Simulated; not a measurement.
# ZnS: symmetry broken, then relaxed

Aim: for ZnS, disturb the structure and relax it again.

Program: an electronic-structure code. Level of theory: DFT r2SCAN, scalar-relativistic, plane waves, PAW. These are calculated values, not measurements.

1 further run of the same task is left out (set aside as unsound or not needed).

## (1) Starting point

It takes space group P6_3mc (No. 186, hexagonal). Conventional cell: a = 3.807 Å, b = 3.807 Å, c = 6.246 Å, α = 90.00°, β = 90.00°, γ = 120.00°. Zn (site symmetry 3m) is surrounded by 4 S at 2.33 to 2.34 Å. S (site symmetry 3m) is surrounded by 4 Zn at 2.33 to 2.34 Å.

As a file:

```xyz
4
Lattice="3.8067 0.0000 0.0000 -1.9034 3.2967 0.0000 0.0000 0.0000 6.2457" Properties=species:S:1:pos:R:3 pbc="T T T"
Zn    0.0000    2.1978    0.0337
Zn    1.9034    1.0989    3.1565
S     0.0000    2.1978    2.3710
S     1.9034    1.0989    5.4938
```

It is the result of an earlier relaxation at this level (volume 19.60 Å³/atom; gap on the mesh: 2.78 eV).

## (2) The reference cell

The reference gives a free energy of -8466.8882 eV, pressure -0.03 GPa, largest force 0.000 eV/Å and gap on the mesh 2.78 eV. It was computed beforehand with the settings of the runs below.

## (3) The disturbance

Atom 3 moved 0.06 Å. Displacements in the unstrained cell, with the mean shift removed:

```
atom  ux (Å)  uy (Å)  uz (Å)
 Zn1  -0.005  -0.007   0.012
 Zn2  -0.005  -0.007   0.012
  S3   0.015   0.022  -0.036
  S4  -0.005  -0.007   0.012
```

## (4) Single point of the disturbed structure

File input.yaml:

```yaml
crystal:
  lattice:
    - [3.8067217533, 0.0, 0.0]
    - [-1.9033608766, 3.2967177435, 0.0]
    - [0.0, 0.0, 6.2457351331]
  atoms:
    - { symbol: Zn, position: [0.3309141671, 0.664491112, 0.0073350464] }
    - { symbol: Zn, position: [0.6642475004, 0.3311577786, 0.5073350464] }
    - { symbol: S, position: [0.340590832, 0.6731933307, 0.3737710021] }
    - { symbol: S, position: [0.6642475004, 0.3311577786, 0.881558905] }
basis:
  ecutwfc: 500
kpoints:
  mp_grid: { grid: [6, 6, 4] }
hamiltonian:
  xc: r2scan
scf:
  occupations: { method: gaussian, width: 0.05 }
output:
  forces: true
  stress: true
  eigenvalues: true
```

Launch:

```bash
> dft run input.yaml --threads 2 --pin off --max-ram 5120MiB --backend cpu --events-out ev --progress --plain --runs-dir out
```

The program printed (excerpt; [...] marks lines left out):

```text
Warning: RAYON_NUM_THREADS=2 ignored (pool sized by the plan → 2); use --threads N
[...]
Pseudopotentials: kind: paw
Pseudopotential: Zn, paw, valence charge 12, recommended cutoff 500 eV (meta_gga), Zn.paw
Pseudopotential: S, paw, valence charge 6, recommended cutoff 500 eV (meta_gga), S.paw
Functional definition: r2SCAN
[...]
Crystal: 4 atoms, lattice volume = 78.382 Å³
Basis set: ecut = 500 eV, 1973 PW (Γ), exchange–correlation on 120×120×192 points (64 copies of the dense FFT grid, shifted against one another)
Bands: 22, of which v1, the nominal top of the filled ones, is band 18 counted from 1 (17 counted from 0)
Symmetry: 1 space group operations
Space group: P1 (ITA 1), of the structure as read, at distance tolerance 4.3e-5 Å
k-points: 76 of 144 (time reversal used)
[...]
SCF iter   1: F=—  HF=-8466.875871 eV  |F-HF|=—  |Δ(HF+E_count)|=         —  Δρ=1.56e-2  dr2=9.42e-2  dr2_τ=1.34e-2  ethr=1.77e-3  ⟨swp⟩=5.9  Hψ=7907  notcnv=0
[...]
SCF iter   8: F=-8466.872744 eV  HF=-8466.872744 eV  |F-HF|=6.72e-9  |Δ(HF+E_count)|=   4.33e-7  Δρ=7.16e-6  dr2=3.63e-8  dr2_τ=7.56e-10  ethr=2.78e-10  ⟨swp⟩=5.5  Hψ=7741  notcnv=0
[...]
SCF converged after 8 iterations
Free energy (F): -8466.872744 eV
[...]
E sigma→0 (E₀):  -8466.872744 eV
Fermi energy:    7.010338 eV
[...]
--- Forces (eV/Å), atoms counted from 1 ---
  atom   1  Zn     0.00385434     0.00575059    -0.22206730
  atom   2  Zn     0.09331964     0.15064909    -0.08702883
  atom   3  S     -0.10910434    -0.17404653     0.49169508
  atom   4  S      0.01192909     0.01764265    -0.18262363
[...]
--- Stress (GPa, compression-positive) ---
       -0.657135      -0.222071       0.130305
       -0.222071       0.013858       0.213176
        0.130305       0.213176       0.719887
  P = ⅓ Tr σ = 0.0255 GPa (0.255 kbar)
--- Band table (eV; the first three rows and the last of 76) ---
  k-point 0: bands = ["-8.1360", "-7.1616", "-0.9437", "-0.9012", "-0.8912", "-0.7979", "-0.7771", "-0.4188", "-0.4180", "-0.3389", "-0.3380", "-0.1836", "0.0862", "4.6520", "4.7136", "5.5070", "5.6245", "5.6344", "8.3862", "9.2700", "12.3902", "12.4047"]
[...]
```

Wall time 6.9 s (2 threads of Intel Xeon 6975P-C (Granite Rapids), shared host); peak memory 0.61 GiB.

## (5) Relaxing from there

input.yaml: that of step 4 with these lines changed.

```diff
@@ -22 +22,5 @@
   eigenvalues: true
+relax:
+  adjacent_minimum: "off"
+  f_tol: 0.01
+  max_steps: 80
```

Launch:

```bash
> dft run input.yaml --threads 2 --pin off --max-ram 5120MiB --backend cpu --events-out ev --progress --plain --runs-dir out
```

The program printed (excerpt; [...] marks lines left out):

```text
Warning: output.stress: scf.convergence.dr2_threshold = 1e-7 eV (the SCF's general default) is looser than the 4e-10 eV advised for a printed stress (1e-10 eV for each atom of the cell: 4). What an SCF threshold leaves in a stress goes as its square root, and in the free energy as the [...]
Warning: RAYON_NUM_THREADS=2 ignored (pool sized by the plan → 2); use --threads N
[...]
[... 4 set-up lines as earlier in the session ...]
[...]
Crystal: 4 atoms, lattice volume = 78.382 Å³
Basis set: ecut = 500 eV, 1973 PW (Γ), exchange–correlation on 120×120×192 points (64 copies of the dense FFT grid, shifted against one another)
Bands: 22, of which v1, the nominal top of the filled ones, is band 18 counted from 1 (17 counted from 0)
[... 2 set-up lines as earlier in the session ...]
[...]
Free energy (F): -8466.888243 eV
[...]
E sigma→0 (E₀):  -8466.888243 eV
Fermi energy:    7.005604 eV
[...]
--- Forces (eV/Å), atoms counted from 1 ---
  atom   1  Zn    -0.00024552    -0.00043519    -0.00095800
  atom   2  Zn     0.00023882     0.00034871    -0.00556424
  atom   3  S      0.00016949     0.00035999     0.00238371
  atom   4  S     -0.00017542    -0.00029108     0.00413777
[...]
--- Stress (GPa, compression-positive) ---
       -0.027189       0.000628       0.000021
        0.000628      -0.029575      -0.000064
        0.000021      -0.000064      -0.019510
  P = ⅓ Tr σ = -0.0254 GPa (-0.254 kbar)
--- Band table (eV; the first three rows and the last of 76) ---
[... band rows left out ...]
[...]
--- Relaxed structure (4 steps of the walk, 4 accepted, 0 SCFs on fresh bases) ---
  F+E_penalty+E_count = -8466.88824286 eV   max|allowed force component| = 5.558e-3 eV/Å
  atoms:
    - { symbol: Zn, position: [0.33345375877204536, 0.6667869242903699, 0.005391980063253182] }
    - { symbol: Zn, position: [0.6665468050123853, 0.33321465502465053, 0.5054660080746521] }
    - { symbol: S, position: [0.3332302660695522, 0.6665629985682066, 0.3795755416363554] }
    - { symbol: S, position: [0.6667691700460173, 0.33343542201677334, 0.8795664701257395] }
```

Wall time 27 s (2 threads of Intel Xeon 6975P-C (Granite Rapids), shared host); peak memory 0.64 GiB.

Step by step:

```csv
step,E - E(step 1) (eV/cell),largest force component (eV/Å)
1,0.0000,0.4917
2,-0.0116,0.1964
3,-0.0155,0.0053
4,-0.0155,0.0056
```

Step 1 is the start.

## (6) The reference: the undisturbed cell on the scan's mesh

File input.yaml:

```yaml
crystal:
  lattice:
    - [1.9033608766, -3.2967177435, 6.2457351331]
    - [1.9033608766, -3.2967177435, -6.2457351331]
    - [3.8067217533, 6.593435487, 0.0]
  atoms:
    - { symbol: Zn, position: [0.3360273687, 0.330639298, 0.1666666667] }
    - { symbol: Zn, position: [0.8360273687, 0.830639298, 0.1666666667] }
    - { symbol: Zn, position: [0.3360273687, 0.330639298, 0.6666666667] }
    - { symbol: Zn, position: [0.8360273687, 0.830639298, 0.6666666667] }
    - { symbol: Zn, position: [0.919360702, 0.4139726313, 0.3333333333] }
    - { symbol: Zn, position: [0.419360702, 0.9139726313, 0.3333333333] }
    - { symbol: Zn, position: [0.919360702, 0.4139726313, 0.8333333333] }
    - { symbol: Zn, position: [0.419360702, 0.9139726313, 0.8333333333] }
    - { symbol: S, position: [0.523139298, 0.1435273687, 0.1666666667] }
    - { symbol: S, position: [0.023139298, 0.6435273687, 0.1666666667] }
    - { symbol: S, position: [0.523139298, 0.1435273687, 0.6666666667] }
    - { symbol: S, position: [0.023139298, 0.6435273687, 0.6666666667] }
    - { symbol: S, position: [0.1064726313, 0.226860702, 0.3333333333] }
    - { symbol: S, position: [0.6064726313, 0.726860702, 0.3333333333] }
    - { symbol: S, position: [0.1064726313, 0.226860702, 0.8333333333] }
    - { symbol: S, position: [0.6064726313, 0.726860702, 0.8333333333] }
basis:
  ecutwfc: 500
kpoints:
  mp_grid: { grid: [4, 4, 4] }
hamiltonian:
  xc: r2scan
scf:
  occupations: { method: gaussian, width: 0.05 }
output:
  forces: true
  stress: true
  eigenvalues: true
```

Launch:

```bash
> dft run input.yaml --threads 2 --pin off --max-ram 5120MiB --backend cpu --events-out ev --progress --plain --runs-dir out
```

The program printed (excerpt; [...] marks lines left out):

```text
Warning: RAYON_NUM_THREADS=2 ignored (pool sized by the plan → 2); use --threads N
[...]
[... 4 set-up lines as earlier in the session ...]
[...]
Crystal: 16 atoms, lattice volume = 313.528 Å³
Basis set: ecut = 500 eV, 7983 PW (Γ), exchange–correlation on 216×216×240 points (64 copies of the dense FFT grid, shifted against one another)
Bands: 88, of which v1, the nominal top of the filled ones, is band 72 counted from 1 (71 counted from 0)
Symmetry: 16 space group operations
Space group: P63mc (ITA 186), of the structure as read, at distance tolerance 6.8e-5 Å
k-points: 18 of 64 (time reversal used)
[...]
SCF converged after 8 iterations
Free energy (F): -33867.562331 eV
[...]
E sigma→0 (E₀):  -33867.562331 eV
Fermi energy:    7.004805 eV
[...]
--- Forces (eV/Å), atoms counted from 1 ---
  atom   1  Zn     0.00000251     0.00000145    -0.00131527
  atom   2  Zn     0.00000251     0.00000145    -0.00131527
  atom   3  Zn     0.00000251     0.00000145    -0.00131527
  atom   4  Zn     0.00000251     0.00000145    -0.00131527
  atom   5  Zn    -0.00000251    -0.00000145    -0.00131527
  atom   6  Zn    -0.00000251    -0.00000145    -0.00131527
  atom   7  Zn    -0.00000251    -0.00000145    -0.00131527
  atom   8  Zn    -0.00000251    -0.00000145    -0.00131527
[...]
--- Stress (GPa, compression-positive) ---
       -0.041462       0.000113      -0.000000
        0.000113      -0.041593       0.000000
        0.000000       0.000000      -0.021099
  P = ⅓ Tr σ = -0.0347 GPa (-0.347 kbar)
--- Band table (eV; the first three rows and the last of 18) ---
[...]
```

It took 26 s on 2 threads of Intel Xeon 6975P-C (Granite Rapids), shared host; peak memory 1.5 GiB.

The cell is repeated 4 times, 16 atoms in all. Reference values: F = -33867.5623 eV; pressure -0.03 GPa; largest force 0.001 eV/Å; gap on the mesh 2.78 eV.

## (7) Breaking the symmetry

All Zn atoms moved 0.2 Å in one direction. Displacements in the unstrained cell, with the mean shift removed:

```
atom  ux (Å)  uy (Å)  uz (Å)
 Zn1   0.097   0.008  -0.022
 Zn2   0.097   0.008  -0.022
 Zn3   0.097   0.008  -0.022
 Zn4   0.097   0.008  -0.022
 Zn5   0.097   0.008  -0.022
 Zn6   0.097   0.008  -0.022
 Zn7   0.097   0.008  -0.022
 Zn8   0.097   0.008  -0.022
  S9  -0.097  -0.008   0.022
 S10  -0.097  -0.008   0.022
 S11  -0.097  -0.008   0.022
 S12  -0.097  -0.008   0.022
 S13  -0.097  -0.008   0.022
 S14  -0.097  -0.008   0.022
 S15  -0.097  -0.008   0.022
 S16  -0.097  -0.008   0.022
```

## (8) Single point of the disturbed structure

File input.yaml:

```yaml
crystal:
  lattice:
    - [1.9033608766, -3.2967177435, 6.2457351331]
    - [1.9033608766, -3.2967177435, -6.2457351331]
    - [3.8067217533, 6.5934354869, 0.0]
  atoms:
    - { symbol: Zn, position: [0.3464859105, 0.3445965494, 0.1800167718] }
    - { symbol: Zn, position: [0.8464859105, 0.8445965494, 0.1800167718] }
    - { symbol: Zn, position: [0.3464859105, 0.3445965494, 0.6800167718] }
    - { symbol: Zn, position: [0.8464859105, 0.8445965494, 0.6800167718] }
    - { symbol: Zn, position: [0.9298192438, 0.4279298827, 0.3466834384] }
    - { symbol: Zn, position: [0.4298192438, 0.9279298827, 0.3466834384] }
    - { symbol: Zn, position: [0.9298192438, 0.4279298827, 0.8466834384] }
    - { symbol: Zn, position: [0.4298192438, 0.9279298827, 0.8466834384] }
    - { symbol: S, position: [0.5126807562, 0.1295701173, 0.1533165616] }
    - { symbol: S, position: [0.0126807562, 0.6295701173, 0.1533165616] }
    - { symbol: S, position: [0.5126807562, 0.1295701173, 0.6533165616] }
    - { symbol: S, position: [0.0126807562, 0.6295701173, 0.6533165616] }
    - { symbol: S, position: [0.0960140895, 0.2129034506, 0.3199832282] }
    - { symbol: S, position: [0.5960140895, 0.7129034506, 0.3199832282] }
    - { symbol: S, position: [0.0960140895, 0.2129034506, 0.8199832282] }
    - { symbol: S, position: [0.5960140895, 0.7129034506, 0.8199832282] }
basis:
  ecutwfc: 500
kpoints:
  mp_grid: { grid: [4, 4, 4] }
hamiltonian:
  xc: r2scan
scf:
  occupations: { method: gaussian, width: 0.05 }
output:
  forces: true
  stress: true
  eigenvalues: true
```

Launch:

```bash
> dft run input.yaml --threads 2 --pin off --max-ram 5120MiB --backend cpu --events-out ev --progress --plain --runs-dir out
```

The program printed (excerpt; [...] marks lines left out):

```text
Warning: RAYON_NUM_THREADS=2 ignored (pool sized by the plan → 2); use --threads N
[...]
[... 4 set-up lines as earlier in the session ...]
[...]
Crystal: 16 atoms, lattice volume = 313.528 Å³
Basis set: ecut = 500 eV, 7983 PW (Γ), exchange–correlation on 216×216×240 points (64 copies of the dense FFT grid, shifted against one another)
Bands: 88, of which v1, the nominal top of the filled ones, is band 72 counted from 1 (71 counted from 0)
Symmetry: 4 space group operations
Space group: P1 (ITA 1), of the structure as read, at distance tolerance 6.8e-5 Å
k-points: 36 of 64 (time reversal used)
[...]
SCF converged after 9 iterations
Free energy (F): -33866.489352 eV
[...]
E sigma→0 (E₀):  -33866.489352 eV
Fermi energy:    7.042788 eV
[...]
--- Forces (eV/Å), atoms counted from 1 ---
  atom   1  Zn    -1.29390134     0.28810717     0.47517330
  atom   2  Zn    -1.29390134     0.28810717     0.47517330
  atom   3  Zn    -1.29390134     0.28810717     0.47517330
  atom   4  Zn    -1.29390134     0.28810717     0.47517330
  atom   5  Zn    -1.41947025    -0.49924139     0.49939660
  atom   6  Zn    -1.41947025    -0.49924139     0.49939660
  atom   7  Zn    -1.41947025    -0.49924139     0.49939660
  atom   8  Zn    -1.41947025    -0.49924139     0.49939660
[...]
--- Stress (GPa, compression-positive) ---
        3.546635       0.163211      -3.142820
        0.163211       1.711321      -0.244953
       -3.142820      -0.244953      -0.600804
  P = ⅓ Tr σ = 1.5524 GPa (15.524 kbar)
--- Band table (eV; the first three rows and the last of 36) ---
[...]
```

Run time: 52 s. Hardware: 2 threads of Intel Xeon 6975P-C (Granite Rapids), shared host; peak memory 1.7 GiB.

(Part 1 of 2 ends here.)
